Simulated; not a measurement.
**AlGaH (quartet): correlated methods under varied settings at distance Al1–H3 = 1.764 Å**

Aim: run AlGaH (quartet) at one geometry under a spread of methods and options, and see what each costs and gives.

Program: an electronic-structure code, Gaussian basis. Level of theory: the settings change from run to run. These are calculated values, not measurements.

32 further runs of the same task are left out: 25 that didn't finish, 7 set aside as unsound or not needed.

## 1. What is computed

The geometry derives from a PBE0/def2-TZVP stationary point (not a proven minimum). One bond is set to the value named and the two fragments are kept rigid. No spin-orbit coupling is included. The filled d shell of Ga may be among the frozen orbitals whatever the setting's name suggests; the logs give the count.

3 atoms, charge 0, spin multiplicity 4.

Atoms are counted from 1 here; the program's logs count them from 0.

Bond lengths: Al1–Ga2 2.344 Å, Al1–H3 1.764 Å. Angles: Ga2–Al1–H3 180.0°.

As a file:

```
atom   x (Å)   y (Å)    z (Å)
 Al1  0.0000  0.0000   0.1932
 Ga2  0.0000  0.0000  -2.1504
  H3  0.0000  0.0000   1.9572
```

## 2. CCSD/6-31G

in.yaml reads:

```yaml
crystal:
  periodic: [false, false, false]
  atoms:
    - {symbol: Al, position_ang: [0.000000, 0.000000, 0.193200]}
    - {symbol: Ga, position_ang: [0.000000, 0.000000, -2.150400]}
    - {symbol: H, position_ang: [0.000000, 0.000000, 1.957200]}
basis:
  gaussian: {orbitals: 6-31G}
magnetization: {spin_polarized: false, initial_magnetization: 3}
hamiltonian: {xc: {name: B3LYP}}
correlation: {method: ccsd, electrons: outside_noble_gas}
scf: {lower_state_search: full}
```

Run with:

```console
$ dft run in.yaml --threads 1 --pin off --events-out ev --progress --plain --max-ram 2393MiB
```

Output:

```text
Functional definition: B3LYP
  name "B3LYP"
  cite "Stephens, Devlin, Chabalowski & Frisch, J. Phys. Chem. 98, 11623 (1994) doi:10.1021/j100096a001"
  cite "Becke, Phys. Rev. A 38, 3098 (1988) doi:10.1103/PhysRevA.38.3098"
  cite "Lee, Yang & Parr, Phys. Rev. B 37, 785 (1988) doi:10.1103/PhysRevB.37.785"
  cite "Vosko, Wilk & Nusair, Can. J. Phys. 58, 1200 (1980) doi:10.1139/p80-159"
  parameter a0 = 0.2
  parameter ax = 0.72
  parameter ac = 0.81
  exchange = (1 - a0 - ax)*slater_x + ax*b88_x + a0*exact_x
  correlation = (1 - ac)*vwn_rpa_c + ac*lyp_c
420 factors; integrals over basis functions are off by at most 1.4e-4 eV
mean field evaluation 1: about -58979.8856 eV, gradient 9.2e0 eV
mean field evaluation 2: about -58979.8927 eV, gradient 9.2e0 eV
mean field evaluation 4: about -58979.9768 eV, gradient 3.4e0 eV
mean field evaluation 8: about -58980.0950 eV, gradient 1.2e-2 eV
mean field evaluation 16: about -58980.0950 eV, gradient 4.9e-6 eV
mean field evaluation 32: about -58950.3686 eV, gradient 1.4e2 eV
mean field evaluation 64: about -58980.0950 eV, gradient 3.1e-4 eV
mean field evaluation 96: about -58980.0950 eV, gradient 2.3e-2 eV
mean field -58980.09504285 eV, -2167.4785146804 hartree, gradient 4.9e-6 eV, S^2 3.750000; 5 other end points of the search recorded, 0 dependent functions left out
mean field evaluation 128: about -58921.2105 eV, gradient 9.3e-1 eV
mean field evaluation 160: about -58921.2790 eV, gradient 5.4e-2 eV
19 core orbitals not correlated: weight in the atoms' cores, before any rotation towards them, 0.996 or more for the frozen orbitals, at most 0.001 for the correlated occupied ones
reference -58920.71713745 eV, -2165.2964169049 hartree; 5, 2 occupied and 20, 23 virtual orbitals, 420 factors
second order -1.62146915 eV of doubles, -0.23131738 eV of singles
cycle   1  -2.19827590 eV  change   -3.5e-1 eV  update   7.0e-2
cycle   2  -2.36765876 eV  change   -1.7e-1 eV  update   2.9e-2
cycle   3  -2.38611015 eV  change   -1.8e-2 eV  update   9.1e-3
cycle   4  -2.38953811 eV  change   -3.4e-3 eV  update   4.0e-3
cycle   5  -2.38976373 eV  change   -2.3e-4 eV  update   1.6e-3
cycle   6  -2.38916451 eV  change    6.0e-4 eV  update   6.6e-4
cycle   7  -2.38912191 eV  change    4.3e-5 eV  update   2.8e-4
cycle   8  -2.38919146 eV  change   -7.0e-5 eV  update   1.1e-4
cycle   9  -2.38916413 eV  change    2.7e-5 eV  update   4.1e-5
cycle  10  -2.38915977 eV  change    4.4e-6 eV  update   1.5e-5
cycle  11  -2.38915831 eV  change    1.5e-6 eV  update   6.1e-6
Total energy: -58923.10629577 eV, -2165.3842168535 hartree
```

Wall time 25 s (1 thread of Intel Xeon at 2.50GHz, shared host).

From the report: correlation -2.3892 eV; T1 0.039; largest double amplitude 0.09. The orbitals are Kohn-Sham ones, so correlation energy and T1 don't compare with those on Hartree-Fock orbitals.

## 3. CCSDT(Q)/6-31G

in.yaml reads:

```yaml
crystal:
  periodic: [false, false, false]
  atoms:
    - {symbol: Al, position_ang: [0.000000, 0.000000, 0.193200]}
    - {symbol: Ga, position_ang: [0.000000, 0.000000, -2.150400]}
    - {symbol: H, position_ang: [0.000000, 0.000000, 1.957200]}
basis:
  gaussian: {orbitals: 6-31G}
magnetization: {spin_polarized: true, initial_magnetization: 3}
hamiltonian: {xc: {name: r2SCAN}}
correlation: {method: ccsdt_q, electrons: outside_noble_gas}
accuracy: high
```

The command is unchanged.

Output:

```text
Functional definition: r2SCAN
  name "r2SCAN"
  cite "Furness, Kaplan, Ning, Perdew & Sun, J. Phys. Chem. Lett. 11, 8208 (2020) doi:10.1021/acs.jpclett.0c02405"
  cite "Furness, Kaplan, Ning, Perdew & Sun, J. Phys. Chem. Lett. 11, 9248 (2020) doi:10.1021/acs.jpclett.0c03077"
  parent r2scan
  parameter k0 = 0.174
  parameter k1 = 0.065
  parameter a1 = 4.9479
  exchange = r2scan_x(k0 = k0, k1 = k1, a1 = a1)
  correlation = r2scan_c
732 factors; integrals over basis functions are off by at most 1.4e-8 eV
mean field evaluation 1: about -58976.7691 eV, gradient 6.7e0 eV
mean field evaluation 2: about -58976.7650 eV, gradient 6.8e0 eV
mean field evaluation 4: about -58976.9174 eV, gradient 3.3e0 eV
mean field evaluation 8: about -58977.0575 eV, gradient 3.8e-2 eV
mean field evaluation 16: about -58977.0576 eV, gradient 7.1e-6 eV
mean field -58977.05760259 eV, -2167.3668908096 hartree, gradient 2.1e-8 eV, S^2 3.757375; 0 other end points of the search recorded, 0 dependent functions left out
19 core orbitals not correlated: weight in the atoms' cores, before any rotation towards them, 0.995 or more for the frozen orbitals, at most 0.001 for the correlated occupied ones
reference -58920.90751378 eV, -2165.3034131060 hartree; 5, 2 occupied and 20, 23 virtual orbitals, 732 factors
second order -1.54130773 eV of doubles, -0.15437504 eV of singles
cycle   1  -2.03024822 eV  change   -3.4e-1 eV  update   7.4e-2
cycle   2  -2.25535166 eV  change   -2.3e-1 eV  update   3.5e-2
cycle   3  -2.29918903 eV  change   -4.4e-2 eV  update   1.6e-2
cycle   4  -2.30660586 eV  change   -7.4e-3 eV  update   6.1e-3
cycle   5  -2.30928609 eV  change   -2.7e-3 eV  update   2.2e-3
cycle   6  -2.30924687 eV  change    3.9e-5 eV  update   1.2e-3
cycle   7  -2.30901815 eV  change    2.3e-4 eV  update   5.7e-4
cycle   8  -2.30927094 eV  change   -2.5e-4 eV  update   3.0e-4
cycle   9  -2.30944010 eV  change   -1.7e-4 eV  update   1.4e-4
cycle  10  -2.30937406 eV  change    6.6e-5 eV  update   6.4e-5
cycle  11  -2.30937547 eV  change   -1.4e-6 eV  update   2.8e-5
cycle  12  -2.30938329 eV  change   -7.8e-6 eV  update   1.2e-5
cycle  13  -2.30939138 eV  change   -8.1e-6 eV  update   5.4e-6
cycle  14  -2.30939412 eV  change   -2.7e-6 eV  update   2.7e-6
cycle  15  -2.30939283 eV  change    1.3e-6 eV  update   1.3e-6
cycle  16  -2.30939230 eV  change    5.2e-7 eV  update   5.2e-7
cycle  17  -2.30939206 eV  change    2.4e-7 eV  update   2.6e-7
cycle  18  -2.30939202 eV  change    4.2e-8 eV  update   1.3e-7
cycle  19  -2.30939211 eV  change   -8.6e-8 eV  update   6.7e-8
cycle  20  -2.30939215 eV  change   -4.2e-8 eV  update   3.7e-8
cycle  21  -2.30939214 eV  change    8.1e-9 eV  update   2.5e-8
cycle  22  -2.30939213 eV  change    9.0e-9 eV  update   2.4e-8
cycle  23  -2.30939213 eV  change  -9.3e-10 eV  update   1.2e-8
cycle  24  -2.30939213 eV  change   9.0e-10 eV  update   5.4e-9
cycle  25  -2.30939213 eV  change  -8.5e-10 eV  update   2.5e-9
cycle  26  -2.30939213 eV  change  -5.4e-10 eV  update   1.2e-9
cycle  27  -2.30939213 eV  change  -3.0e-10 eV  update  5.2e-10
perturbative correction -0.00589214 eV, -0.0002165322 hartree
Total energy: -58923.22279806 eV, -2165.3884982337 hartree
```

It took 37 s on 1 thread of Intel Xeon at 2.50GHz, shared host; peak memory 0.26 GiB.

From the report: ⟨S²⟩ of the determinant 3.757 (pure quartet: 3.75); correlation -2.3153 eV; T1 0.028; largest double amplitude 0.10. The orbitals are Kohn-Sham ones, so correlation energy and T1 don't compare with those on Hartree-Fock orbitals.

## 4. CASSCF(7,6)/6-31G*

in.yaml reads:

```yaml
crystal:
  periodic: [false, false, false]
  atoms:
    - {symbol: Al, position_ang: [0.000000, 0.000000, 0.193200]}
    - {symbol: Ga, position_ang: [0.000000, 0.000000, -2.150400]}
    - {symbol: H, position_ang: [0.000000, 0.000000, 1.957200]}
basis:
  gaussian: {orbitals: "6-31G*"}
magnetization: {spin_polarized: false, initial_magnetization: 3}
correlation: {active_space: {window: {electrons: 7, orbitals: 6}}}
output: {forces: true}
```

The command is unchanged.

Output:

```text
Functional definition: HF
  name "HF"
  cite "Fock, Z. Phys. 61, 126 (1930) doi:10.1007/BF01340294"
  parent pbe
  exchange = exact_x
  correlation = 0
508 factors; integrals over basis functions are off by at most 6.8e-4 eV
mean field evaluation 1: about -58921.9903 eV, gradient 5.7e0 eV
mean field evaluation 2: about -58922.0119 eV, gradient 5.8e0 eV
mean field evaluation 4: about -58922.7816 eV, gradient 2.0e0 eV
mean field evaluation 8: about -58922.8476 eV, gradient 4.2e-1 eV
mean field evaluation 16: about -58922.8669 eV, gradient 3.6e-6 eV
mean field evaluation 32: about -58922.8515 eV, gradient 4.3e-1 eV
mean field -58922.86689600 eV, -2165.3754190743 hartree, gradient 3.6e-6 eV, S^2 3.750000; 4 other end points of the search recorded, 0 dependent functions left out
reference -58922.86689600 eV, -2165.3754190743 hartree; 24, 21 occupied and 32, 35 virtual orbitals, 508 factors
state -58923.39218859 eV, -2165.3947232210 hartree
the calculation of the forces begins
Total energy: -58923.39218859 eV, -2165.3947232210 hartree
Atom 0 at     0.000000     0.000000     0.193200 Å, force     0.000000    -0.000000     1.200843 eV/Å
Atom 1 at     0.000000     0.000000    -2.150400 Å, force    -0.000000    -0.000000     0.265412 eV/Å
Atom 2 at     0.000000     0.000000     1.957200 Å, force    -0.000000     0.000000    -1.466254 eV/Å
Dipole moment:    -0.000000     0.000000    -0.015205 e Å
```

Run time: 14 s. Hardware: 1 thread of Intel Xeon at 2.50GHz, shared host.

From the report: 90 determinants; active occupations 2.00, 1.96, 1.00, 1.00, 1.00, 0.04.

## 5. CCSD(T) on ROHF/cc-pVDZ

in.yaml, as its differences from that of step 4:

```diff
@@ -7,5 +7,5 @@
 basis:
-  gaussian: {orbitals: "6-31G*"}
+  gaussian: {orbitals: cc-pVDZ, fitting: {mean_field: def2-universal-jkfit}}
 magnetization: {spin_polarized: false, initial_magnetization: 3}
-correlation: {active_space: {window: {electrons: 7, orbitals: 6}}}
-output: {forces: true}
+correlation: {method: ccsd_t, electrons: all}
+accuracy: high
```

Launched as before.

Output:

```text
Functional definition: HF
  name "HF"
  cite "Fock, Z. Phys. 61, 126 (1930) doi:10.1007/BF01340294"
  parent pbe
  exchange = exact_x
  correlation = 0
412 factors; integrals over basis functions are off by at most 4.1e-1 eV
mean field evaluation 1: about -58929.2002 eV, gradient 5.8e0 eV
mean field evaluation 2: about -58929.8391 eV, gradient 2.8e0 eV
mean field evaluation 4: about -58930.0350 eV, gradient 5.9e-1 eV
mean field evaluation 8: about -58930.0618 eV, gradient 1.6e-4 eV
mean field evaluation 16: about -58929.0488 eV, gradient 3.8e0 eV
mean field evaluation 32: about -58927.8640 eV, gradient 4.2e-4 eV
mean field evaluation 64: about -58927.0054 eV, gradient 1.1e-1 eV
mean field evaluation 96: about -58927.1343 eV, gradient 6.3e-4 eV
mean field evaluation 128: about -58927.0060 eV, gradient 1.6e-2 eV
mean field -58930.06178167 eV, -2165.6398262457 hartree, gradient 1.1e-8 eV, S^2 3.750000; 5 other end points of the search recorded, 0 dependent functions left out
determinant -58930.06178167 eV, -2165.6398262457 hartree, with singles and doubles -58934.00764891 eV, -2165.7848341922 hartree
determinant -58927.86396570 eV, -2165.5590579987 hartree, with singles and doubles -58931.56396406 eV, -2165.6950304303 hartree
determinant -58927.13433774 eV, -2165.5322446656 hartree, with singles and doubles -58931.10149950 eV, -2165.6780351713 hartree
determinant -58927.00595385 eV, -2165.5275266446 hartree, with singles and doubles -58931.22818155 eV, -2165.6826906510 hartree
reference -58930.06178167 eV, -2165.6398262457 hartree; 24, 21 occupied and 26, 29 virtual orbitals, 412 factors
second order -3.23515104 eV of doubles, -0.05935951 eV of singles
cycle   1  -3.94579665 eV  change    7.1e-5 eV  update   1.0e-3
cycle   2  -3.94601548 eV  change   -2.2e-4 eV  update   6.4e-4
cycle   3  -3.94596496 eV  change    5.1e-5 eV  update   3.0e-4
cycle   4  -3.94595459 eV  change    1.0e-5 eV  update   1.5e-4
cycle   5  -3.94612788 eV  change   -1.7e-4 eV  update   5.2e-5
cycle   6  -3.94619494 eV  change   -6.7e-5 eV  update   1.8e-5
cycle   7  -3.94619753 eV  change   -2.6e-6 eV  update   4.9e-6
cycle   8  -3.94619589 eV  change    1.6e-6 eV  update   2.3e-6
cycle   9  -3.94619512 eV  change    7.6e-7 eV  update   7.8e-7
cycle  10  -3.94619508 eV  change    4.0e-8 eV  update   3.3e-7
cycle  11  -3.94619526 eV  change   -1.8e-7 eV  update   1.4e-7
cycle  12  -3.94619529 eV  change   -2.7e-8 eV  update   5.2e-8
cycle  13  -3.94619532 eV  change   -3.8e-8 eV  update   2.8e-8
cycle  14  -3.94619547 eV  change   -1.5e-7 eV  update   7.0e-8
cycle  15  -3.94619552 eV  change   -5.4e-8 eV  update   2.5e-8
cycle  16  -3.94619553 eV  change   -1.9e-9 eV  update   7.0e-9
cycle  17  -3.94619552 eV  change    1.7e-9 eV  update   2.6e-9
perturbative correction -0.19340336 eV, -0.0071074423 hartree
Total energy: -58934.20138055 eV, -2165.7919536987 hartree
```

Wall time 62 s (1 thread of Intel Xeon at 2.50GHz, shared host); peak memory 0.27 GiB.

From the report: correlation -4.1396 eV; T1 0.014; largest double amplitude 0.08.

## 6. All runs side by side

Where basis and cores are those of an earlier FCI/6-31G run (-58923.3405 eV), and the state is the same kind, the miss against it is given.

```
                              level         correlated  functions  energy (eV)  from FCI (meV)  time
     CCSD/6-31G (on B3LYP orbitals)  outside noble gas         44  -58923.1063           234.2  25 s
CCSDT(Q)/6-31G (on r2SCAN orbitals)  outside noble gas         44  -58923.2228           117.7  37 s
                 CASSCF(7,6)/6-31G*                            56  -58923.3922                  14 s
            CCSD(T) on ROHF/cc-pVDZ                all         50  -58934.2014                  62 s
```

## 7. Outcome

```
quantity                          value
    runs                              4
quickest       CASSCF(7,6)/6-31G*, 14 s
 slowest  CCSD(T) on ROHF/cc-pVDZ, 62 s
```

Total energies in different bases, with other cores or another treatment of relativity can't be set against each other. CCSD(T) on ROHF/cc-pVDZ took 5 times as long as CASSCF(7,6)/6-31G*; the jobs differ in more than the method. Among the correlated runs with a miss given, it spans +118 to +234 meV. Cores frozen from Kohn-Sham orbitals shift the total energy.
